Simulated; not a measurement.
# SrSc2H2: a trial structure relaxed, part 3 of 3

The task: take a trial cell of SrSc2H2 to zero force and stress.

DFT PBE, scalar-relativistic, plane waves, PAW. Earlier steps stand in the parts before.

## 4. Spin check on a coarse mesh

input.yaml reads:

```yaml
crystal:
  lattice:
    - [3.5452423211, 0.0, 0.0]
    - [-1.7726211605, 3.0702699126, 0.0]
    - [0.0, 0.0, 9.0039464286]
  atoms:
    - { symbol: Sr, position: [0.0, 0.0, 0.5] }
    - { symbol: Sc, position: [0.6666666667, 0.3333333333, 0.8620032814], spin: 1.0 }
    - { symbol: Sc, position: [0.3333333333, 0.6666666667, 0.1379967186], spin: 1.0 }
    - { symbol: H, position: [0.6666666667, 0.3333333333, 0.0881552297] }
    - { symbol: H, position: [0.3333333333, 0.6666666667, 0.9118447703] }
basis:
  ecutwfc: 420
kpoints:
  mp_grid: { grid: [6, 6, 2] }
hamiltonian:
  xc: pbe
scf:
  occupations: { method: gaussian, width: 0.1 }
  lower_state_search: "off"
output:
  forces: true
  stress: true
  eigenvalues: true
  populations: true
magnetization:
  spin_polarized: true
```

Run with:

```sh
> dft run input.yaml --threads 1 --pin off --max-ram 2048MiB --backend cpu --events-out ev --progress --plain --runs-dir out
```

Output, shortened:

```text
[...]
SCF converged after 22 iterations
Magnetization: -0.0004 μB (16.9998 up, 17.0002 down)
Absolute magnetization: 0.0005 μB (∫|ρ↑−ρ↓|, with the PAW one-centre terms)
Spin contamination: 0.0000 ħ² per cell (⟨S²⟩ above its minimum at these occupations)
[...]
       -0.000000      -0.140129       0.000000
       -0.000000       0.000000       0.133602
  P = ⅓ Tr σ = -0.0489 GPa (-0.489 kbar)
--- Band table (eV; the first three rows and the last of 28) ---
[... band rows left out ...]
[...]
--- Löwdin populations: 5 sites ---
  site symbol       q [e]    m [muB]
     0     Sr      9.1088     0.0000
     1     Sc     10.7271    -0.0002
     2     Sc     10.7271    -0.0002
     3      H      1.2974    -0.0000
     4      H      1.2974    -0.0000
  spilling = 0.024770 (of n_electrons = 34.000000)
```

Wall time 5.5 s (1 thread of Intel Xeon 6975P-C (Granite Rapids), shared host); peak memory 0.45 GiB.

By site:

```tsv
atom	Löwdin electrons
Sr1	9.11
Sc2	10.73
Sc3	10.73
H4	1.30
H5	1.30
```

The Löwdin counts miss 0.84 of the 34 electrons, which the atomic orbitals do not span, so they are no charges.

The same cell is solved with trial moments on Sc. The largest site moment that stays is 0.00 μB and the cell's total 0.00 μB. The workflow keeps spin only above 0.25 μB on a site, so the next run goes without spin.

## 5. Final relaxation

The end of the coarse run is made exact in the group found at a tolerance of 0.06 Å and reduced to its primitive cell.

input.yaml reads:

```yaml
crystal:
  lattice:
    - [3.5452423211, 0.0, 0.0]
    - [-1.7726211605, 3.0702699126, 0.0]
    - [0.0, 0.0, 9.0039464286]
  atoms:
    - { symbol: Sr, position: [0.0, 0.0, 0.5] }
    - { symbol: Sc, position: [0.6666666667, 0.3333333333, 0.8620032814] }
    - { symbol: Sc, position: [0.3333333333, 0.6666666667, 0.1379967186] }
    - { symbol: H, position: [0.6666666667, 0.3333333333, 0.0881552297] }
    - { symbol: H, position: [0.3333333333, 0.6666666667, 0.9118447703] }
basis:
  ecutwfc: 420
kpoints:
  mp_grid: { grid: [12, 12, 4] }
hamiltonian:
  xc: pbe
scf:
  occupations: { method: gaussian, width: 0.1 }
output:
  forces: true
  stress: true
  eigenvalues: true
relax:
  adjacent_minimum: "off"
  f_tol: 0.01
  max_steps: 80
  cell: { stress_tol: 0.05 }
```

Run with:

```sh
> dft run input.yaml --threads 1 --pin off --max-ram 2048MiB --backend cpu --events-out ev --progress --plain --runs-dir out
```

Output:

```text
Warning: RAYON_NUM_THREADS=1 ignored (pool sized by the plan → 1); use --threads N
Engine: dft, x86_64-unknown-linux-gnu
Pseudopotentials: kind: paw
Pseudopotential: Sr, paw, valence charge 10, recommended cutoff 420 eV (normal), Sr.paw
Pseudopotential: Sc, paw, valence charge 11, recommended cutoff 420 eV (normal), Sc.paw
Pseudopotential: H, paw, valence charge 1, recommended cutoff 420 eV (normal), H.paw
Functional definition: PBE
  parameter kappa = 0.804
  parameter beta = 0.06672455060314922
  exchange = pbe_x(kappa = kappa, mu = beta*pi^2/3)
  correlation = pbe_c(beta = beta)
Crystal: 5 atoms, lattice volume = 98.007 Å³
Basis set: ecut = 420 eV, 1873 PW (Γ), exchange–correlation on 48×48×128 points (8 copies of the dense FFT grid, shifted against one another)
Bands: 22, of which v1, the nominal top of the filled ones, is band 17 counted from 1 (16 counted from 0)
Symmetry: 12 space group operations
Space group: P-3m1 (ITA 164), of the structure as read, at distance tolerance 4.6e-5 Å
k-points: 69 of 576
Non-local potential: Sr, projectors of the file, l = 0: 3, l = 1: 2, l = 2: 2
Non-local potential: Sc, projectors of the file, l = 0: 3, l = 1: 2, l = 2: 3, l = 3: 1
Non-local potential: H, projectors of the file, l = 0: 2, l = 1: 1
PAW form: soft (Blöchl's): semilocal exchange-correlation on the pseudo side does not see the compensation charge
PAW one-centre angular grid: Sr, 110 points (default); XC on 64 Gauss nodes
PAW one-centre angular grid: Sc, 590 points (default); XC on 64 Gauss nodes
PAW one-centre angular grid: H, 110 points (default); XC on 64 Gauss nodes
Initial density: superposition of atomic densities (neutral atoms: chi_scale 0, normalization atom), corrected by the library's trained network
Initial wavefunctions: pseudopotential atomic-orbital guess
Functional: x = pbe(κ = 0.804, μ = 0.2195149727645171), c = pbe(β = 0.06672455060314922)
SCF iter   1: F=—  HF=-7848.626442 eV  |F-HF|=—  |Δ(HF+E_count)|=         —  Δρ=4.69e-3  dr2=9.53e-2  ethr=1.77e-3  ⟨swp⟩=6.4  Hψ=8203  notcnv=0
preconditioner: auto → Kerker (q_TF=auto, 2.287 Å⁻¹)  [metal: Δε(μ)=0.006 eV  Ē_g=3.738 eV  σ=0.100 eV  W_gap=0.03  n_scr=24 (ndim 8)  ℏωp=11.9 eV  f_vac=0.000  D(μ)=3.67/eV (n_scr^D=36)]
SCF iter   2: F=—  HF=-7848.620802 eV  |F-HF|=—  |Δ(HF+E_count)|=   5.64e-3  Δρ=2.71e-3  dr2=2.03e-2  ethr=2.80e-4  ⟨swp⟩=1.1  Hψ=2086  notcnv=0
SCF iter   3: F=—  HF=-7848.618272 eV  |F-HF|=—  |Δ(HF+E_count)|=   2.53e-3  Δρ=9.04e-4  dr2=2.84e-3  ethr=5.97e-5  ⟨swp⟩=1.9  Hψ=1671  notcnv=0
SCF iter   4: F=—  HF=-7848.617973 eV  |F-HF|=—  |Δ(HF+E_count)|=   2.99e-4  Δρ=2.26e-4  dr2=8.16e-5  ethr=8.36e-6  ⟨swp⟩=1.8  Hψ=1595  notcnv=0
SCF iter   5: F=—  HF=-7848.617911 eV  |F-HF|=—  |Δ(HF+E_count)|=   6.22e-5  Δρ=8.21e-5  dr2=1.03e-5  ethr=2.40e-7  ⟨swp⟩=2.3  Hψ=2364  notcnv=0
SCF iter   6: F=—  HF=-7848.617910 eV  |F-HF|=—  |Δ(HF+E_count)|=   8.77e-7  Δρ=2.29e-5  dr2=1.98e-6  ethr=3.02e-8  ⟨swp⟩=2.9  Hψ=2701  notcnv=0
SCF iter   7: F=—  HF=-7848.617910 eV  |F-HF|=—  |Δ(HF+E_count)|=   1.35e-7  Δρ=7.55e-6  dr2=3.14e-7  ethr=5.81e-9  ⟨swp⟩=1.0  Hψ=1518  notcnv=0
SCF iter   8: F=-7848.617910 eV  HF=-7848.617910 eV  |F-HF|=2.07e-8  |Δ(HF+E_count)|=   2.21e-8  Δρ=1.64e-6  dr2=2.39e-8  ethr=2.94e-10  ⟨swp⟩=6.1  Hψ=6464  notcnv=0
SCF 1 converged in 8 iterations: F = -7848.617910 eV  dr2 = 2.39e-8
relax step   1: F+E_penalty+E_count = -7848.61790967 eV  Δ(F+E_penalty+E_count) = +0.000e0 eV  max|allowed force component| = 2.816e-2 eV/Å  Δτ_max = 0.0000 Å  P = -0.113 GPa  Ω = 98.007 Å³  (8 SCF iters, dr2 threshold 1.00e-7 eV, accepted)
Crystal: 5 atoms, lattice volume = 97.729 Å³
Initial density: handed on by an earlier stage of this run
Initial wavefunctions: those handed on with the density
iter 1 solved again at ethr=6.56e-6 eV; its pass at ethr=3.10e-3 eV (dr2=2.23e-3 eV) is discarded
SCF iter   1: F=—  HF=-7848.618004 eV  |F-HF|=—  |Δ(HF+E_count)|=         —  Δρ=6.11e-4  dr2=2.23e-3  ethr=6.56e-6  ⟨swp⟩=2.5  Hψ=8805  notcnv=0
preconditioner: auto → Kerker (q_TF=auto, 2.288 Å⁻¹)  [metal: Δε(μ)=0.008 eV  Ē_g=3.714 eV  σ=0.100 eV  W_gap=0.05  n_scr=24 (ndim 8)  ℏωp=11.9 eV  f_vac=0.000  D(μ)=3.89/eV (n_scr^D=36)]
SCF iter   2: F=—  HF=-7848.617844 eV  |F-HF|=—  |Δ(HF+E_count)|=   1.60e-4  Δρ=3.12e-4  dr2=7.22e-4  ethr=6.55e-6  ⟨swp⟩=1.0  Hψ=1521  notcnv=0
SCF iter   3: F=—  HF=-7848.617746 eV  |F-HF|=—  |Δ(HF+E_count)|=   9.75e-5  Δρ=8.00e-5  dr2=3.29e-5  ethr=2.12e-6  ⟨swp⟩=1.3  Hψ=1554  notcnv=0
SCF iter   4: F=—  HF=-7848.617699 eV  |F-HF|=—  |Δ(HF+E_count)|=   4.73e-5  Δρ=3.23e-5  dr2=2.09e-6  ethr=9.67e-8  ⟨swp⟩=1.8  Hψ=1745  notcnv=0
iter 5 did not close the SCF: its close was put off for the readings that it lacked (scf_convergence_deferred on its scf_iter line)
SCF iter   5: F=-7848.617699 eV  HF=-7848.617699 eV  |F-HF|=2.61e-8  |Δ(HF+E_count)|=   4.18e-7  Δρ=8.63e-6  dr2=7.29e-8  ethr=6.14e-9  ⟨swp⟩=2.2  Hψ=2310  notcnv=0
SCF iter   6: F=-7848.617699 eV  HF=-7848.617699 eV  |F-HF|=1.59e-9  |Δ(HF+E_count)|=   8.33e-9  Δρ=2.01e-6  dr2=5.29e-9  ethr=2.14e-10  ⟨swp⟩=3.3  Hψ=5532  notcnv=0
SCF 2 converged in 6 iterations: F = -7848.617699 eV  dr2 = 5.29e-9
relax step   2: F+E_penalty+E_count = -7848.61769859 eV  Δ(F+E_penalty+E_count) = +2.111e-4 eV  max|allowed force component| = 6.449e-2 eV/Å  Δτ_max = 0.0084 Å  P = +0.138 GPa  Ω = 97.729 Å³  energy of the carried Pulay correction = +9.200e-5 eV  (6 SCF iters, dr2 threshold 1.55e-7 eV, rejected (line search))
Crystal: 5 atoms, lattice volume = 97.868 Å³
iter 1 solved again at ethr=3.56e-6 eV; its pass at ethr=3.10e-3 eV (dr2=1.21e-3 eV) is discarded
SCF iter   1: F=—  HF=-7848.618314 eV  |F-HF|=—  |Δ(HF+E_count)|=         —  Δρ=4.39e-4  dr2=1.21e-3  ethr=3.56e-6  ⟨swp⟩=2.0  Hψ=8347  notcnv=0
preconditioner: auto → Kerker (q_TF=auto, 2.288 Å⁻¹)  [metal: Δε(μ)=0.018 eV  Ē_g=3.701 eV  σ=0.100 eV  W_gap=0.10  n_scr=24 (ndim 8)  ℏωp=11.9 eV  f_vac=0.000  D(μ)=3.92/eV (n_scr^D=36)]
SCF iter   2: F=—  HF=-7848.618232 eV  |F-HF|=—  |Δ(HF+E_count)|=   8.20e-5  Δρ=2.21e-4  dr2=3.88e-4  ethr=3.55e-6  ⟨swp⟩=1.0  Hψ=1522  notcnv=0
SCF iter   3: F=—  HF=-7848.618182 eV  |F-HF|=—  |Δ(HF+E_count)|=   4.94e-5  Δρ=5.87e-5  dr2=1.85e-5  ethr=1.14e-6  ⟨swp⟩=1.4  Hψ=1559  notcnv=0
SCF iter   4: F=—  HF=-7848.618123 eV  |F-HF|=—  |Δ(HF+E_count)|=   5.97e-5  Δρ=2.25e-5  dr2=1.10e-6  ethr=5.45e-8  ⟨swp⟩=1.9  Hψ=1783  notcnv=0
SCF iter   5: F=—  HF=-7848.618123 eV  |F-HF|=—  |Δ(HF+E_count)|=   1.78e-7  Δρ=6.07e-6  dr2=3.38e-8  ethr=3.24e-9  ⟨swp⟩=2.4  Hψ=2327  notcnv=0
SCF iter   6: F=—  HF=-7848.618123 eV  |F-HF|=—  |Δ(HF+E_count)|=   3.24e-9  Δρ=1.44e-6  dr2=3.09e-9  ethr=9.94e-11  ⟨swp⟩=2.0  Hψ=1930  notcnv=0
SCF iter   7: F=—  HF=-7848.618123 eV  |F-HF|=—  |Δ(HF+E_count)|=  4.55e-11  Δρ=5.23e-7  dr2=1.75e-10  ethr=9.10e-12  ⟨swp⟩=2.2  Hψ=2465  notcnv=0
SCF iter   8: F=-7848.618123 eV  HF=-7848.618123 eV  |F-HF|=1.36e-11  |Δ(HF+E_count)|=  1.82e-12  Δρ=1.55e-7  dr2=2.66e-11  ethr=1.00e-12  ⟨swp⟩=5.1  Hψ=5478  notcnv=0
the search or the solves at the SCF's close seem to have found levels that the self-consistency loop had missed (the run counts 1). By its estimate they hold under 1e-12 electrons; where the run keeps them, the occupations were computed again with them
SCF 3 converged in 8 iterations: F = -7848.618123 eV  dr2 = 2.66e-11
relax step   3: F+E_penalty+E_count = -7848.61812250 eV  Δ(F+E_penalty+E_count) = -2.128e-4 eV  max|allowed force component| = 1.450e-3 eV/Å  Δτ_max = 0.0020 Å  P = -0.019 GPa  Ω = 97.868 Å³  energy of the carried Pulay correction = +4.597e-5 eV  (8 SCF iters, accepted)
Initial wavefunctions: pseudopotential atomic-orbital guess (no wavefunctions were taken with the density)
iter 1 solved again at ethr=8.19e-6 eV; its pass at ethr=3.10e-3 eV (dr2=2.78e-3 eV) is discarded
SCF iter   1: F=—  HF=-7848.618130 eV  |F-HF|=—  |Δ(HF+E_count)|=         —  Δρ=1.22e-5  dr2=8.25e-8  ethr=8.19e-6  ⟨swp⟩=2.8  Hψ=11075  notcnv=0
eigensolver tolerance schedule: the retry pair's looser diagonalisation over-reported the residual by 33753.21 of it (diagonalisation noise at an unbounded share of the residual, at the tolerance the schedule requests for it); recorded, not acted on — ethr = c·dr2/N_el stays at c = 1.0e-1
preconditioner: auto → Kerker (q_TF=auto, 2.288 Å⁻¹)  [metal: Δε(μ)=0.017 eV  Ē_g=3.705 eV  σ=0.100 eV  W_gap=0.10  n_scr=24 (ndim 8)  ℏωp=11.9 eV  f_vac=0.000  D(μ)=3.91/eV (n_scr^D=36)]
SCF iter   2: F=—  HF=-7848.618078 eV  |F-HF|=—  |Δ(HF+E_count)|=   5.17e-5  Δρ=6.06e-6  dr2=2.61e-8  ethr=2.43e-10  ⟨swp⟩=4.0  Hψ=4379  notcnv=0
SCF iter   3: F=—  HF=-7848.618078 eV  |F-HF|=—  |Δ(HF+E_count)|=   3.20e-9  Δρ=4.14e-6  dr2=1.07e-8  ethr=7.68e-11  ⟨swp⟩=1.0  Hψ=1518  notcnv=0
SCF iter   4: F=—  HF=-7848.618078 eV  |F-HF|=—  |Δ(HF+E_count)|=   1.96e-9  Δρ=1.02e-6  dr2=4.51e-10  ethr=3.14e-11  ⟨swp⟩=2.0  Hψ=2240  notcnv=0
iter 5 did not close the SCF: its close was put off for the readings that it lacked (scf_convergence_deferred on its scf_iter line)
SCF iter   5: F=-7848.618078 eV  HF=-7848.618078 eV  |F-HF|=7.28e-12  |Δ(HF+E_count)|=  4.37e-11  Δρ=2.30e-7  dr2=3.17e-11  ethr=1.33e-12  ⟨swp⟩=2.0  Hψ=2483  notcnv=0
SCF iter   6: F=-7848.618078 eV  HF=-7848.618078 eV  |F-HF|=9.09e-13  |Δ(HF+E_count)|=  1.82e-12  Δρ=9.65e-8  dr2=4.47e-12  ethr=1.00e-12  ⟨swp⟩=3.8  Hψ=5856  notcnv=0
SCF 4 converged in 6 iterations: F = -7848.618078 eV  dr2 = 4.47e-12
relax step   4: F+E_penalty+E_count = -7848.61807786 eV  Δ(F+E_penalty+E_count) = +4.465e-5 eV  max|allowed force component| = 1.433e-3 eV/Å  Δτ_max = 0.0000 Å  P = -0.019 GPa  Ω = 97.868 Å³  stress off target by 4.38e-2 GPa  SCF on the basis re-selected at this cell (its energy is not comparable with the rows above)  (6 SCF iters)
basis re-selected at this cell: Δ(F+E_penalty+E_count) = +4.465e-5 eV, ΔP = -0.000 GPa vs the last step (what re-selecting the basis moved, of the pressure what is left beyond the Pulay correction that the steps carried, after the strain that the cell walked since its last selection, with what the two solves' SCF thresholds leave and, on support functions, any second-order correction that the steps lacked; it is no measure of the basis error at this ecutwfc). This SCF's stress stands 4.38e-2 GPa from its target on what of the cell is left free (relax.cell.stress_tol is 5.00e-2 GPa) and its largest allowed force component is 1.43e-3 eV/Å (relax.f_tol is 1.00e-2 eV/Å): within both
SCF converged after 6 iterations
Free energy (F): -7848.618078 eV
Harris-Foulkes:  -7848.618078 eV  (|F-HF|=9.09e-13)
Internal energy: -7848.598515 eV  (E = F + TS)
E sigma→0 (E₀):  -7848.608296 eV
Entropy (-TS):   -0.019563 eV (-3.913 meV/atom)
Fermi energy:    7.962472 eV
--- Per-component energies (eV) ---
  E_band       = -481.670487
  E_kinetic    = 793.230568
  E_local      = -2759.263997  (includes V_loc(G=0)·N_el)
  E_nonlocal   = 369.710072
  E_hartree    = 915.429532
  E_xc         = -399.628014
  E_vxc        = -443.208683  (∫ρ·V_xc dr)
  E_paw        = -4606.049040  (= ΣΔE_a)
  E_vpaw       = -272.995119  (= ΣTr[D̂ρ^β])
  E_aug_tail   = -0.002380  (compensation charges beyond the density's cutoff)
  E_ewald      = -2162.025257
  E_smearing   = -0.019563  (= −TS)
  E_closure    = 0.000000  (closes the sum)
  Σ components = -7848.618078   (vs F -7848.618078, Δ=0.00e0)
--- Forces (eV/Å), atoms counted from 1 ---
  atom   1  Sr    -0.00000000     0.00000000     0.00000000
  atom   2  Sc    -0.00000000    -0.00000000     0.00143312
  atom   3  Sc     0.00000000     0.00000000    -0.00143312
  atom   4  H     -0.00000000     0.00000000    -0.00105014
  atom   5  H      0.00000000     0.00000000     0.00105014
  max |Σ_I F_I| component: 2.17e-19 eV/Å
--- Stress (GPa, compression-positive) ---
       -0.006851      -0.000000       0.000000
        0.000000      -0.006851       0.000000
        0.000000       0.000000      -0.043843
  P = ⅓ Tr σ = -0.0192 GPa (-0.192 kbar)
--- Band table (eV; the first three rows and the last of 69) ---
  k-point 0: bands = ["-42.1213", "-42.0829", "-27.9792", "-20.8820", "-20.6654", "-20.6489", "-20.6489", "-20.6038", "-20.6038", "-9.9056", "-9.6770", "-9.6770", "0.4321", "2.4741", "4.8443", "7.0401", "8.2834", "8.7162", "8.7162", "8.7603", "8.7603", "9.1701"]
  k-point 1: bands = ["-42.1213", "-42.0829", "-27.9792", "-20.8822", "-20.6653", "-20.6489", "-20.6489", "-20.6038", "-20.6038", "-9.9057", "-9.6770", "-9.6770", "0.4512", "2.4346", "4.8060", "7.2256", "8.2889", "8.7231", "8.7231", "8.7558", "8.7558", "9.0321"]
  k-point 2: bands = ["-42.1213", "-42.0829", "-27.9792", "-20.8823", "-20.6651", "-20.6489", "-20.6489", "-20.6038", "-20.6038", "-9.9059", "-9.6770", "-9.6770", "0.4710", "2.3946", "4.7718", "7.4403", "8.2805", "8.7305", "8.7305", "8.7508", "8.7508", "8.8768"]
  k-point 68: bands = ["-42.0856", "-42.0856", "-27.8630", "-20.8255", "-20.8255", "-20.7612", "-20.6772", "-20.6644", "-20.6644", "-10.2860", "-10.2860", "-9.7334", "2.7681", "2.7681", "6.8504", "7.8908", "7.8908", "7.9857", "8.2329", "8.5775", "8.5775", "10.1107"]
--- Relaxed structure (3 steps of the walk, 2 accepted, 1 SCFs on fresh bases) ---
  F+E_penalty+E_count = -7848.61807786 eV   max|allowed force component| = 1.433e-3 eV/Å   (the final SCF, on the basis selected at the relaxed cell)
  cell:  # Å, volume = 97.8677 Å³
    - [3.5448584495967217, -2.8864474440660062e-11, 3.0774017831990145e-35]
    - [-1.7724292247733635, 3.069937470185112, 1.4876755461203594e-19]
    - [3.552163114031627e-30, 4.362792621371206e-19, 8.993132394490623]
  atoms:
    - { symbol: Sr, position: [-6.018531076210112e-36, 1.2037062152420224e-35, 0.4999999999999999] }
    - { symbol: Sc, position: [0.6666666666666666, 0.3333333333333333, 0.8622211646149531] }
    - { symbol: Sc, position: [0.3333333333333333, 0.6666666666666666, 0.13777883538504673] }
    - { symbol: H, position: [0.6666666666666666, 0.3333333333333333, 0.08818504542244064] }
    - { symbol: H, position: [0.3333333333333333, 0.6666666666666666, 0.9118149545775591] }
```

Run time: 18 s. Hardware: 1 thread of Intel Xeon 6975P-C (Granite Rapids), shared host; peak memory 0.52 GiB.

Relaxation path:

```csv
step,E - E(step 1) (eV/cell),largest force component (eV/Å),pressure (GPa),volume (Å³)
1,0.0000,0.0282,-0.11,98.01
2,0.0002,0.0645,0.14,97.73
3,-0.0002,0.0014,-0.02,97.87
4,-0.0002,0.0014,-0.02,97.87
```

Step 1 is the start. Step 4 repeats the geometry before it on a plane-wave basis chosen anew for that cell, so its energy need not be comparable with the rows above. Step 2 was tried and not accepted.

|  | before | after | change |
| --- | --- | --- | --- |
| a (Å) | 3.545 | 3.545 | 0.0 % |
| b (Å) | 3.545 | 3.545 | 0.0 % |
| c (Å) | 9.004 | 8.993 | -0.1 % |
| volume (Å³/atom) | 19.60 | 19.57 | -0.1 % |
| shortest distance (Å) | 2.036 | 2.032 | -0.2 % |
| space group (0.01 Å) | P-3m1 | P-3m1 | same |

The run keeps the 12 symmetry operations of the start, so it could not have lowered the symmetry.

## 6. Changed: scf.algorithm density_mixing, mixing.algorithm broyden, mixing.beta 0.3

input.yaml reads:

```yaml
crystal:
  lattice:
    - [3.5448584496, 0.0, 0.0]
    - [-1.7724292248, 3.0699374702, 0.0]
    - [0.0, 0.0, 8.9931323945]
  atoms:
    - { symbol: Sr, position: [0.0, 0.0, 0.5] }
    - { symbol: Sc, position: [0.6666666667, 0.3333333333, 0.8622211646] }
    - { symbol: Sc, position: [0.3333333333, 0.6666666667, 0.1377788354] }
    - { symbol: H, position: [0.6666666667, 0.3333333333, 0.0881850454] }
    - { symbol: H, position: [0.3333333333, 0.6666666667, 0.9118149546] }
basis:
  ecutwfc: 420
kpoints:
  mp_grid: { grid: [12, 12, 4] }
hamiltonian:
  xc: pbe
scf:
  occupations: { method: gaussian, width: 0.1 }
  algorithm: density_mixing
  mixing: { algorithm: broyden, beta: 0.3 }
output:
  forces: true
  eigenvalues: true
  stress: true
```

Run with:

```sh
> dft run input.yaml --threads 1 --pin off --max-ram 2048MiB --backend cpu --events-out ev --progress --plain --runs-dir out
```

Output, shortened:

```text
Warning: RAYON_NUM_THREADS=1 ignored (pool sized by the plan → 1); use --threads N
[...]
Pseudopotentials: kind: paw
Pseudopotential: Sr, paw, valence charge 10, recommended cutoff 420 eV (normal), Sr.paw
Pseudopotential: Sc, paw, valence charge 11, recommended cutoff 420 eV (normal), Sc.paw
Pseudopotential: H, paw, valence charge 1, recommended cutoff 420 eV (normal), H.paw
Functional definition: PBE
[...]
Crystal: 5 atoms, lattice volume = 97.868 Å³
[...]
  atom   2  Sc     0.00000000     0.00000000     0.00137870
  atom   3  Sc     0.00000000    -0.00000000    -0.00137870
  atom   4  H     -0.00000000     0.00000000    -0.00104717
  atom   5  H     -0.00000000    -0.00000000     0.00104717
[...]
--- Stress (GPa, compression-positive) ---
       -0.006841       0.000000       0.000000
        0.000000      -0.006841       0.000000
        0.000000       0.000000      -0.043759
  P = ⅓ Tr σ = -0.0191 GPa (-0.191 kbar)
--- Band table (eV; the first three rows and the last of 69) ---
[... band rows left out ...]
[...]
```

Wall time 4.4 s (1 thread of Intel Xeon 6975P-C (Granite Rapids), shared host); peak memory 0.48 GiB.

```tsv
run	ending	energy change	pressure (GPa)	gap (eV)	force (eV/Å)	cycles	time
step 5	converged	0	0.0	0.00	0.00	-	18 s
variant	converged	0.0 meV/atom	0.0	0.00	0.00	10	4.4 s
```

Same state: the changed solver and mixing leaves the energy within 0.5 meV/atom.

## 7. What came out

The summary covers parts 1 to 3. Changes of volume or cell count from the first structure of part 1.

| quantity | value |
| --- | --- |
| symmetry at the end (tolerance 0.05 Å) | space group P-3m1 (No. 164) |
| conventional cell | a = 3.545 Å, b = 3.545 Å, c = 8.993 Å, α = 90.00°, β = 90.00°, γ = 120.00° |
| volume | 19.57 Å³/atom |
| energy over the elements (uncorrected; H, N, O, F and Cl as molecules) | -0.20 eV/atom |
| gap on the mesh | none (metal) |

What this shows: The space group P-3m1 (No. 164) is kept, and the volume per atom grows by 36.5 % from the first guess. It lies below the elements, which doesn't yet make it stable: competing phases were not computed in this session. No finished test with a distortion of lower symmetry is shown, so the end may be a saddle point. Other magnetic orders were not searched.
